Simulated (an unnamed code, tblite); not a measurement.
# The cluster LiNbO3: rung by rung

Aim: run the singlet of the cluster LiNbO3 at one geometry on many levels, and compare frontier levels, spin and run time.

Computed with the unnamed code, Gaussian basis. Level: as each input shows.

The runs, in order: GFN1-xTB, GFN2-xTB, PBE-D4/def2-TZVP, r2SCAN-D4/def2-TZVP, BLYP-D4/def2-TZVP, r2SCAN0-D4/def2-TZVP, PBE-QIDH/def2-TZVP, B2PLYP/def2-TZVP, CAM-B3LYP-D4/def2-TZVP, PBE-D4/def2-SVP, PBE0-D4/def2-SVP, PBE0-D4/def2-TZVPD, PBE-D4/def2-TZVPD, r2SCAN-D4/def2-TZVPD, CCSD(T)/def2-TZVPP, MP2/def2-TZVP, RPA/def2-TZVP.

3 further runs of the same task are left out: 3 set aside as unsound or not needed. Runs told in other sessions of the task aren't counted.

## Step 1: The relaxed structure

The geometry is that of the singlet, from an earlier relaxation (B3LYP-D4/def2-TZVP). At that level it is the lowest of the isomers that a small search found.

5 atoms, charge 0, spin multiplicity 1.

Bond lengths: Li1–O3 1.916 Å, Li1–O4 1.916 Å, Li1–O5 1.994 Å, Nb2–O3 2.001 Å, Nb2–O4 2.001 Å, Nb2–O5 1.733 Å, O3–O4 1.466 Å. Angles: O3–Li1–O4 45.0°, O3–Li1–O5 89.2°, O4–Li1–O5 89.2°, O3–Nb2–O4 43.0°, O3–Nb2–O5 94.4°, O4–Nb2–O5 94.4°, Li1–O3–Nb2 81.6°, Li1–O3–O4 67.5°, Nb2–O3–O4 68.5°, Li1–O4–Nb2 81.6°, Li1–O4–O3 67.5°, Nb2–O4–O3 68.5°, Li1–O5–Nb2 86.5°.

Geometry (Å):

```csv
atom,x (Å),y (Å),z (Å)
Li1,0.9603,-0.5147,0.7371
Nb2,-0.9268,0.8264,-0.3588
O3,-0.4729,-1.1228,-0.3791
O4,0.5174,-0.3329,-1.1178
O5,-0.0781,1.1440,1.1186
```

Nb takes a core potential in the def2 sets. No spin-orbit coupling is included.

PBE0-D4/def2-TZVP was run before; its log isn't repeated, and its numbers join the tables.

## Step 2: GFN1-xTB

Tight binding, by tblite at 300 K electronic temperature and without a spin-polarisation term:

```python
tblite.interface.Calculator('GFN1-xTB', numbers, positions, charge=0, uhf=0).singlepoint()
```

Energy -443.1376 eV, HOMO -8.70 eV, LUMO -7.81 eV.

## Step 3: GFN2-xTB

Tight binding, by tblite at 300 K electronic temperature and without a spin-polarisation term:

```python
tblite.interface.Calculator('GFN2-xTB', numbers, positions, charge=0, uhf=0).singlepoint()
```

Energy -389.3159 eV, HOMO -9.91 eV, LUMO -8.20 eV.

## Step 4: PBE-D4/def2-TZVP

start.molden holds the orbitals of an earlier run on this state, given as this run's starting guess.

The input, in.yaml:

```yaml
crystal:
  periodic: [false, false, false]
  atoms:
    - {symbol: Li, position_ang: [0.960339, -0.514667, 0.737075]}
    - {symbol: Nb, position_ang: [-0.926825, 0.826404, -0.358798]}
    - {symbol: O, position_ang: [-0.472897, -1.122831, -0.379108]}
    - {symbol: O, position_ang: [0.517443, -0.332892, -1.117813]}
    - {symbol: O, position_ang: [-0.078060, 1.143986, 1.118644]}
basis:
  gaussian: {orbitals: def2-TZVP, initial_orbitals: start.molden}
hamiltonian: {xc: pbe, dispersion: d4}
scf: {omitted_lower_state_checks: [starts]}
output: {forces: true, orbitals: {seedname: orbitals}}
```

Command:

```console
$ dft run in.yaml --threads 4 --pin off --events-out ev --progress --plain --max-ram 3916MiB
```

Standard output:

```text
Functional definition: PBE
  name "PBE"
  cite "Perdew, Burke & Ernzerhof, Phys. Rev. Lett. 77, 3865 (1996) doi:10.1103/PhysRevLett.77.3865"
  parent pbe
  parameter kappa = 0.804
  parameter beta = 0.06672455060314922
  exchange = pbe_x(kappa = kappa, mu = beta*pi^2/3)
  correlation = pbe_c(beta = beta)
these checks for a lower state are left out or cut short: starts
900 factors; their error is unknown
mean field evaluation 1: about -7893.3798 eV, gradient 9.9e0 eV
mean field evaluation 2: about -7893.5460 eV, gradient 2.4e-1 eV
mean field evaluation 4: about -7893.5408 eV, gradient 2.4e-1 eV
mean field evaluation 8: about -7893.5409 eV, gradient 1.8e-5 eV
mean field -7893.54089451 eV, -290.0822774389 hartree, gradient 1.8e-5 eV, S^2 0.000000; 0 other end points of the search recorded, 0 dependent functions left out
the calculation of the forces begins
reference -7893.54094535 eV, -290.0822793075 hartree; 20, 20 occupied and 127, 127 virtual orbitals, 900 factors
Total energy: -7893.64971621 eV, -290.0862765628 hartree
Atom 0 at     0.960339    -0.514667     0.737075 Å, force     0.037467     0.019527     0.071154 eV/Å
Atom 1 at    -0.926825     0.826404    -0.358798 Å, force    -0.075382    -0.079049    -0.185610 eV/Å
Atom 2 at    -0.472897    -1.122831    -0.379108 Å, force    -0.159155    -0.122003     0.028733 eV/Å
Atom 3 at     0.517443    -0.332892    -1.117813 Å, force     0.094313     0.080166    -0.160465 eV/Å
Atom 4 at    -0.078060     1.143986     1.118644 Å, force     0.102757     0.101359     0.246188 eV/Å
Dipole moment:     0.444878    -0.195104     0.387771 e Å
Checks for a lower state left out: starts
```

Run time: 1.4 s. Hardware: 4 threads of Arm Neoverse V2, shared host.

From the report: HOMO -3.39 eV, LUMO -3.13 eV.

## Step 5: r2SCAN-D4/def2-TZVP

Changes to in.yaml since step 4:

```diff
@@ -10,4 +10,4 @@
   gaussian: {orbitals: def2-TZVP, initial_orbitals: start.molden}
-hamiltonian: {xc: pbe, dispersion: d4}
+hamiltonian: {xc: r2scan, dispersion: d4}
 scf: {omitted_lower_state_checks: [starts]}
-output: {forces: true, orbitals: {seedname: orbitals}}
+output: {orbitals: {seedname: orbitals}}
```

Same command.

Standard output:

```text
Functional definition: r2SCAN
  name "r2SCAN"
  cite "Furness, Kaplan, Ning, Perdew & Sun, J. Phys. Chem. Lett. 11, 8208 (2020) doi:10.1021/acs.jpclett.0c02405"
  cite "Furness, Kaplan, Ning, Perdew & Sun, J. Phys. Chem. Lett. 11, 9248 (2020) doi:10.1021/acs.jpclett.0c03077"
  parent r2scan
  parameter k0 = 0.174
  parameter k1 = 0.065
  parameter a1 = 4.9479
  exchange = r2scan_x(k0 = k0, k1 = k1, a1 = a1)
  correlation = r2scan_c
these checks for a lower state are left out or cut short: starts
900 factors; their error is unknown
mean field evaluation 1: about -7897.0622 eV, gradient 5.5e0 eV
mean field evaluation 2: about -7897.1269 eV, gradient 1.1e-1 eV
mean field evaluation 4: about -7897.1216 eV, gradient 1.3e-3 eV
mean field -7897.12159464 eV, -290.2138657416 hartree, gradient 1.2e-5 eV, S^2 0.000000; 0 other end points of the search recorded, 0 dependent functions left out
reference -7897.12161246 eV, -290.2138663965 hartree; 20, 20 occupied and 127, 127 virtual orbitals, 900 factors
Total energy: -7897.14426922 eV, -290.2146990173 hartree
Checks for a lower state left out: starts
```

Wall time 2.3 s (4 threads of Arm Neoverse V2, shared host).

HOMO -3.52 eV, LUMO -2.96 eV.

## Step 6: BLYP-D4/def2-TZVP

Changes to in.yaml since step 5:

```diff
@@ -10,3 +10,3 @@
   gaussian: {orbitals: def2-TZVP, initial_orbitals: start.molden}
-hamiltonian: {xc: r2scan, dispersion: d4}
+hamiltonian: {xc: {name: BLYP}, dispersion: d4}
 scf: {omitted_lower_state_checks: [starts]}
```

Launched as before.

Standard output:

```text
Functional definition: BLYP
  name "BLYP"
  cite "Becke, Phys. Rev. A 38, 3098 (1988) doi:10.1103/PhysRevA.38.3098"
  cite "Lee, Yang & Parr, Phys. Rev. B 37, 785 (1988) doi:10.1103/PhysRevB.37.785"
  parameter beta = 0.0042
  parameter a = 0.04918
  parameter b = 0.132
  parameter c = 0.2533
  parameter d = 0.349
  exchange = b88_x(beta = beta)
  correlation = lyp_c(a = a, b = b, c = c, d = d)
these checks for a lower state are left out or cut short: starts
900 factors; their error is unknown
mean field evaluation 1: about -7898.3032 eV, gradient 1.5e1 eV
mean field evaluation 2: about -7898.5725 eV, gradient 2.9e-1 eV
mean field evaluation 4: about -7898.5681 eV, gradient 2.4e-1 eV
mean field -7898.56820533 eV, -290.2670277042 hartree, gradient 6.9e-5 eV, S^2 0.000000; 0 other end points of the search recorded, 0 dependent functions left out
reference -7898.56852327 eV, -290.2670393883 hartree; 20, 20 occupied and 127, 127 virtual orbitals, 900 factors
Total energy: -7898.81150571 eV, -290.2759688282 hartree
Checks for a lower state left out: starts
```

It took 1.1 s on 4 threads of Arm Neoverse V2, shared host.

From the report: HOMO -3.31 eV, LUMO -3.10 eV.

## Step 7: r2SCAN0-D4/def2-TZVP

Changes to in.yaml since step 6:

```diff
@@ -10,3 +10,3 @@
   gaussian: {orbitals: def2-TZVP, initial_orbitals: start.molden}
-hamiltonian: {xc: {name: BLYP}, dispersion: d4}
+hamiltonian: {xc: {name: r2SCAN0}, dispersion: d4}
 scf: {omitted_lower_state_checks: [starts]}
```

Launched as before.

Standard output, cut to the lines that bear on the results:

```text
Functional definition: r2SCAN0
  name "r2SCAN0"
  cite "Bursch, Neugebauer, Ehlert & Grimme, J. Chem. Phys. 156, 134105 (2022) doi:10.1063/5.0086040"
  cite "Furness, Kaplan, Ning, Perdew & Sun, J. Phys. Chem. Lett. 11, 8208 (2020) doi:10.1021/acs.jpclett.0c02405"
  cite "Furness, Kaplan, Ning, Perdew & Sun, J. Phys. Chem. Lett. 11, 9248 (2020) doi:10.1021/acs.jpclett.0c03077"
  parent r2scan
[...]
953 factors; their error is unknown
[...]
mean field -7894.17880165 eV, -290.1057200942 hartree, gradient 2.1e-5 eV, S^2 0.000000; 0 other end points of the search recorded, 0 dependent functions left out
reference -7894.17881613 eV, -290.1057206262 hartree; 20, 20 occupied and 127, 127 virtual orbitals, 953 factors
Total energy: -7894.20645873 eV, -290.1067364730 hartree
Checks for a lower state left out: starts
```

Wall time 2.7 s (4 threads of Arm Neoverse V2, shared host).

From the report: HOMO -4.46 eV, LUMO -2.22 eV.

## Step 8: PBE-QIDH/def2-TZVP

Changes to in.yaml since step 7:

```diff
@@ -10,4 +10,3 @@
   gaussian: {orbitals: def2-TZVP, initial_orbitals: start.molden}
-hamiltonian: {xc: {name: r2SCAN0}, dispersion: d4}
+hamiltonian: {xc: {name: PBE-QIDH}}
 scf: {omitted_lower_state_checks: [starts]}
-output: {orbitals: {seedname: orbitals}}
```

Same command.

Standard output, cut to the lines that bear on the results:

```text
Functional definition: PBE-QIDH
  name "PBE-QIDH"
  cite "Brémond, Sancho-García, Pérez-Jiménez & Adamo, J. Chem. Phys. 141, 031101 (2014) doi:10.1063/1.4890314"
  cite "Perdew, Burke & Ernzerhof, Phys. Rev. Lett. 77, 3865 (1996) doi:10.1103/PhysRevLett.77.3865"
[...]
1124 factors; integrals over basis functions are off by at most 7.7e-4 eV
[...]
mean field -7876.41227263 eV, -289.4528121953 hartree, gradient 3.2e-6 eV, S^2 0.000000; 0 other end points of the search recorded, 0 dependent functions left out; unrestricted orbitals would lower it
3 core orbitals not correlated: weight in the atoms' cores, before any rotation towards them, 1.000 or more for the frozen orbitals, at most 0.000 for the correlated occupied ones
reference -7876.41228884 eV, -289.4528127909 hartree; 17, 17 occupied and 127, 127 virtual orbitals, 1124 factors
second order -36.21451049 eV of doubles, -0.00000000 eV of singles
Total energy: -7888.48379234 eV, -289.8964323621 hartree
Checks for a lower state left out: starts
```

It took 3.3 s on 4 threads of Arm Neoverse V2, shared host.

 Doubts: restricted state is unstable towards broken spin symmetry.

## Step 9: B2PLYP/def2-TZVP

Changes to in.yaml since step 8:

```diff
@@ -10,3 +10,3 @@
   gaussian: {orbitals: def2-TZVP, initial_orbitals: start.molden}
-hamiltonian: {xc: {name: PBE-QIDH}}
+hamiltonian: {xc: {name: B2PLYP}}
 scf: {omitted_lower_state_checks: [starts]}
```

Same command.

Standard output, cut to the lines that bear on the results:

```text
Functional definition: B2PLYP
  name "B2PLYP"
  cite "Grimme, J. Chem. Phys. 124, 034108 (2006) doi:10.1063/1.2148954"
  cite "Becke, Phys. Rev. A 38, 3098 (1988) doi:10.1103/PhysRevA.38.3098"
  cite "Lee, Yang & Parr, Phys. Rev. B 37, 785 (1988) doi:10.1103/PhysRevB.37.785"
[...]
1124 factors; integrals over basis functions are off by at most 7.7e-4 eV
[...]
mean field -7881.94115644 eV, -289.6559949277 hartree, gradient 5.4e-6 eV, S^2 0.000000; 0 other end points of the search recorded, 0 dependent functions left out; unrestricted orbitals would lower it
3 core orbitals not correlated: weight in the atoms' cores, before any rotation towards them, 1.000 or more for the frozen orbitals, at most 0.000 for the correlated occupied ones
reference -7881.94130904 eV, -289.6560005356 hartree; 17, 17 occupied and 127, 127 virtual orbitals, 1124 factors
second order -39.66266971 eV of doubles, -0.00000000 eV of singles
Total energy: -7892.65022986 eV, -290.0495461170 hartree
Checks for a lower state left out: starts
```

Run time: 2.7 s. Hardware: 4 threads of Arm Neoverse V2, shared host.

 Doubts: restricted state is unstable towards broken spin symmetry.

## Step 10: CAM-B3LYP-D4/def2-TZVP

Changes to in.yaml since step 9:

```diff
@@ -10,3 +10,4 @@
   gaussian: {orbitals: def2-TZVP, initial_orbitals: start.molden}
-hamiltonian: {xc: {name: B2PLYP}}
+hamiltonian: {xc: {name: CAM-B3LYP}, dispersion: d4}
 scf: {omitted_lower_state_checks: [starts]}
+output: {orbitals: {seedname: orbitals}}
```

The command is unchanged.

Standard output, cut to the lines that bear on the results:

```text
Functional definition: CAM-B3LYP
  name "CAM-B3LYP"
  cite "Yanai, Tew & Handy, Chem. Phys. Lett. 393, 51 (2004) doi:10.1016/j.cplett.2004.06.011"
  cite "Iikura, Tsuneda, Yanai & Hirao, J. Chem. Phys. 115, 3540 (2001) doi:10.1063/1.1383587"
  cite "Becke, Phys. Rev. A 38, 3098 (1988) doi:10.1103/PhysRevA.38.3098"
  cite "Lee, Yang & Parr, Phys. Rev. B 37, 785 (1988) doi:10.1103/PhysRevB.37.785"
  cite "Vosko, Wilk & Nusair, Can. J. Phys. 58, 1200 (1980) doi:10.1139/p80-159"
[...]
  # Exact exchange under (alpha + beta erf(omega r))/r, Becke's under what is left of 1/r.
[...]
937 factors; their error is unknown
246 factors; integrals over basis functions are off by at most 1.4e-5 eV
[...]
mean field -7895.57171612 eV, -290.1569087566 hartree, gradient 1.5e-5 eV, S^2 0.000000; 0 other end points of the search recorded, 0 dependent functions left out
reference -7895.57183548 eV, -290.1569131430 hartree; 20, 20 occupied and 127, 127 virtual orbitals, 937 factors
Total energy: -7895.66396947 eV, -290.1602990046 hartree
Checks for a lower state left out: starts
```

Run time: 1.8 s. Hardware: 4 threads of Arm Neoverse V2, shared host.

Report: HOMO -5.65 eV, LUMO -1.33 eV.

## Step 11: PBE-D4/def2-SVP

Changes to in.yaml since step 10:

```diff
@@ -9,4 +9,4 @@
 basis:
-  gaussian: {orbitals: def2-TZVP, initial_orbitals: start.molden}
-hamiltonian: {xc: {name: CAM-B3LYP}, dispersion: d4}
+  gaussian: {orbitals: def2-SVP, initial_orbitals: start.molden}
+hamiltonian: {xc: pbe, dispersion: d4}
 scf: {omitted_lower_state_checks: [starts]}
```

Launched as before.

Standard output:

```text
Functional definition: PBE
  name "PBE"
  cite "Perdew, Burke & Ernzerhof, Phys. Rev. Lett. 77, 3865 (1996) doi:10.1103/PhysRevLett.77.3865"
  parent pbe
  parameter kappa = 0.804
  parameter beta = 0.06672455060314922
  exchange = pbe_x(kappa = kappa, mu = beta*pi^2/3)
  correlation = pbe_c(beta = beta)
these checks for a lower state are left out or cut short: starts
842 factors; their error is unknown
mean field evaluation 1: about -7885.3702 eV, gradient 1.3e1 eV
mean field evaluation 2: about -7885.6622 eV, gradient 2.9e-1 eV
mean field evaluation 4: about -7885.6228 eV, gradient 1.2e-1 eV
mean field -7885.62284151 eV, -289.7912943583 hartree, gradient 7.1e-5 eV, S^2 0.000000; 0 other end points of the search recorded, 0 dependent functions left out
reference -7885.62290180 eV, -289.7912965741 hartree; 20, 20 occupied and 62, 62 virtual orbitals, 842 factors
Total energy: -7885.73167266 eV, -289.7952938295 hartree
Checks for a lower state left out: starts
```

Wall time 0.75 s (4 threads of Arm Neoverse V2, shared host).

HOMO -3.35 eV, LUMO -3.11 eV.

## Step 12: PBE0-D4/def2-SVP

Changes to in.yaml since step 11:

```diff
@@ -10,3 +10,3 @@
   gaussian: {orbitals: def2-SVP, initial_orbitals: start.molden}
-hamiltonian: {xc: pbe, dispersion: d4}
+hamiltonian: {xc: pbe0, dispersion: d4}
 scf: {omitted_lower_state_checks: [starts]}
```

The command is unchanged.

Standard output:

```text
Functional definition: PBE0
  name "PBE0"
  cite "Adamo & Barone, J. Chem. Phys. 110, 6158 (1999) doi:10.1063/1.478522"
  cite "Perdew, Burke & Ernzerhof, Phys. Rev. Lett. 77, 3865 (1996) doi:10.1103/PhysRevLett.77.3865"
  parent pbe
  parameter a = 0.25
  parameter kappa = 0.804
  parameter beta = 0.06672455060314922
  exchange = (1 - a)*pbe_x(kappa = kappa, mu = beta*pi^2/3) + a*exact_x
  correlation = pbe_c(beta = beta)
these checks for a lower state are left out or cut short: starts
887 factors; their error is unknown
mean field evaluation 1: about -7883.5476 eV, gradient 1.1e1 eV
mean field evaluation 2: about -7883.6885 eV, gradient 1.3e-1 eV
mean field evaluation 4: about -7883.7060 eV, gradient 2.9e-4 eV
mean field -7883.70595386 eV, -289.7208500364 hartree, gradient 2.0e-5 eV, S^2 0.000000; 0 other end points of the search recorded, 0 dependent functions left out
reference -7883.70599666 eV, -289.7208516093 hartree; 20, 20 occupied and 62, 62 virtual orbitals, 887 factors
Total energy: -7883.79627162 eV, -289.7241691531 hartree
Checks for a lower state left out: starts
```

It took 0.85 s on 4 threads of Arm Neoverse V2, shared host.

Report: HOMO -4.33 eV, LUMO -2.29 eV.

## Step 13: PBE0-D4/def2-TZVPD

Changes to in.yaml since step 12:

```diff
@@ -9,3 +9,3 @@
 basis:
-  gaussian: {orbitals: def2-SVP, initial_orbitals: start.molden}
+  gaussian: {orbitals: def2-TZVPD, initial_orbitals: start.molden}
 hamiltonian: {xc: pbe0, dispersion: d4}
```

Launched as before.

Standard output:

```text
Functional definition: PBE0
  name "PBE0"
  cite "Adamo & Barone, J. Chem. Phys. 110, 6158 (1999) doi:10.1063/1.478522"
  cite "Perdew, Burke & Ernzerhof, Phys. Rev. Lett. 77, 3865 (1996) doi:10.1103/PhysRevLett.77.3865"
  parent pbe
  parameter a = 0.25
  parameter kappa = 0.804
  parameter beta = 0.06672455060314922
  exchange = (1 - a)*pbe_x(kappa = kappa, mu = beta*pi^2/3) + a*exact_x
  correlation = pbe_c(beta = beta)
these checks for a lower state are left out or cut short: starts
1088 factors; their error is unknown
mean field evaluation 1: about -7891.6127 eV, gradient 5.3e0 eV
mean field evaluation 2: about -7891.7040 eV, gradient 1.1e-1 eV
mean field evaluation 4: about -7891.7420 eV, gradient 2.2e-4 eV
mean field -7891.74201195 eV, -290.0161697245 hartree, gradient 2.4e-5 eV, S^2 0.000000; 0 other end points of the search recorded, 0 dependent functions left out
reference -7891.74204898 eV, -290.0161710850 hartree; 20, 20 occupied and 157, 157 virtual orbitals, 1088 factors
Total energy: -7891.83232394 eV, -290.0194886288 hartree
Checks for a lower state left out: starts
```

It took 1.9 s on 4 threads of Arm Neoverse V2, shared host.

Report: HOMO -4.35 eV, LUMO -2.30 eV.

## Step 14: PBE-D4/def2-TZVPD

Changes to in.yaml since step 13:

```diff
@@ -10,3 +10,3 @@
   gaussian: {orbitals: def2-TZVPD, initial_orbitals: start.molden}
-hamiltonian: {xc: pbe0, dispersion: d4}
+hamiltonian: {xc: pbe, dispersion: d4}
 scf: {omitted_lower_state_checks: [starts]}
```

Same command.

Standard output:

```text
Functional definition: PBE
  name "PBE"
  cite "Perdew, Burke & Ernzerhof, Phys. Rev. Lett. 77, 3865 (1996) doi:10.1103/PhysRevLett.77.3865"
  parent pbe
  parameter kappa = 0.804
  parameter beta = 0.06672455060314922
  exchange = pbe_x(kappa = kappa, mu = beta*pi^2/3)
  correlation = pbe_c(beta = beta)
these checks for a lower state are left out or cut short: starts
1035 factors; their error is unknown
mean field evaluation 1: about -7893.3813 eV, gradient 1.1e1 eV
mean field evaluation 2: about -7893.6363 eV, gradient 3.1e-1 eV
mean field evaluation 4: about -7893.6304 eV, gradient 2.5e-1 eV
mean field -7893.63050139 eV, -290.0855704313 hartree, gradient 7.4e-5 eV, S^2 0.000000; 0 other end points of the search recorded, 0 dependent functions left out
reference -7893.63054874 eV, -290.0855721713 hartree; 20, 20 occupied and 157, 157 virtual orbitals, 1035 factors
Total energy: -7893.73931960 eV, -290.0895694266 hartree
Checks for a lower state left out: starts
```

It took 1.5 s on 4 threads of Arm Neoverse V2, shared host.

Report: HOMO -3.40 eV, LUMO -3.15 eV.

## Step 15: r2SCAN-D4/def2-TZVPD

Changes to in.yaml since step 14:

```diff
@@ -10,3 +10,3 @@
   gaussian: {orbitals: def2-TZVPD, initial_orbitals: start.molden}
-hamiltonian: {xc: pbe, dispersion: d4}
+hamiltonian: {xc: r2scan, dispersion: d4}
 scf: {omitted_lower_state_checks: [starts]}
```

Same command.

Standard output:

```text
Functional definition: r2SCAN
  name "r2SCAN"
  cite "Furness, Kaplan, Ning, Perdew & Sun, J. Phys. Chem. Lett. 11, 8208 (2020) doi:10.1021/acs.jpclett.0c02405"
  cite "Furness, Kaplan, Ning, Perdew & Sun, J. Phys. Chem. Lett. 11, 9248 (2020) doi:10.1021/acs.jpclett.0c03077"
  parent r2scan
  parameter k0 = 0.174
  parameter k1 = 0.065
  parameter a1 = 4.9479
  exchange = r2scan_x(k0 = k0, k1 = k1, a1 = a1)
  correlation = r2scan_c
these checks for a lower state are left out or cut short: starts
1035 factors; their error is unknown
mean field evaluation 1: about -7897.0637 eV, gradient 7.9e0 eV
mean field evaluation 2: about -7897.2224 eV, gradient 2.0e-1 eV
mean field evaluation 4: about -7897.2162 eV, gradient 2.4e-3 eV
mean field -7897.21622163 eV, -290.2173432196 hartree, gradient 2.3e-5 eV, S^2 0.000000; 0 other end points of the search recorded, 0 dependent functions left out
reference -7897.21623856 eV, -290.2173438418 hartree; 20, 20 occupied and 157, 157 virtual orbitals, 1035 factors
Total energy: -7897.23889533 eV, -290.2181764626 hartree
Checks for a lower state left out: starts
```

Wall time 3.3 s (4 threads of Arm Neoverse V2, shared host).

Report: HOMO -3.53 eV, LUMO -2.96 eV.

[end of part 1 of 2]
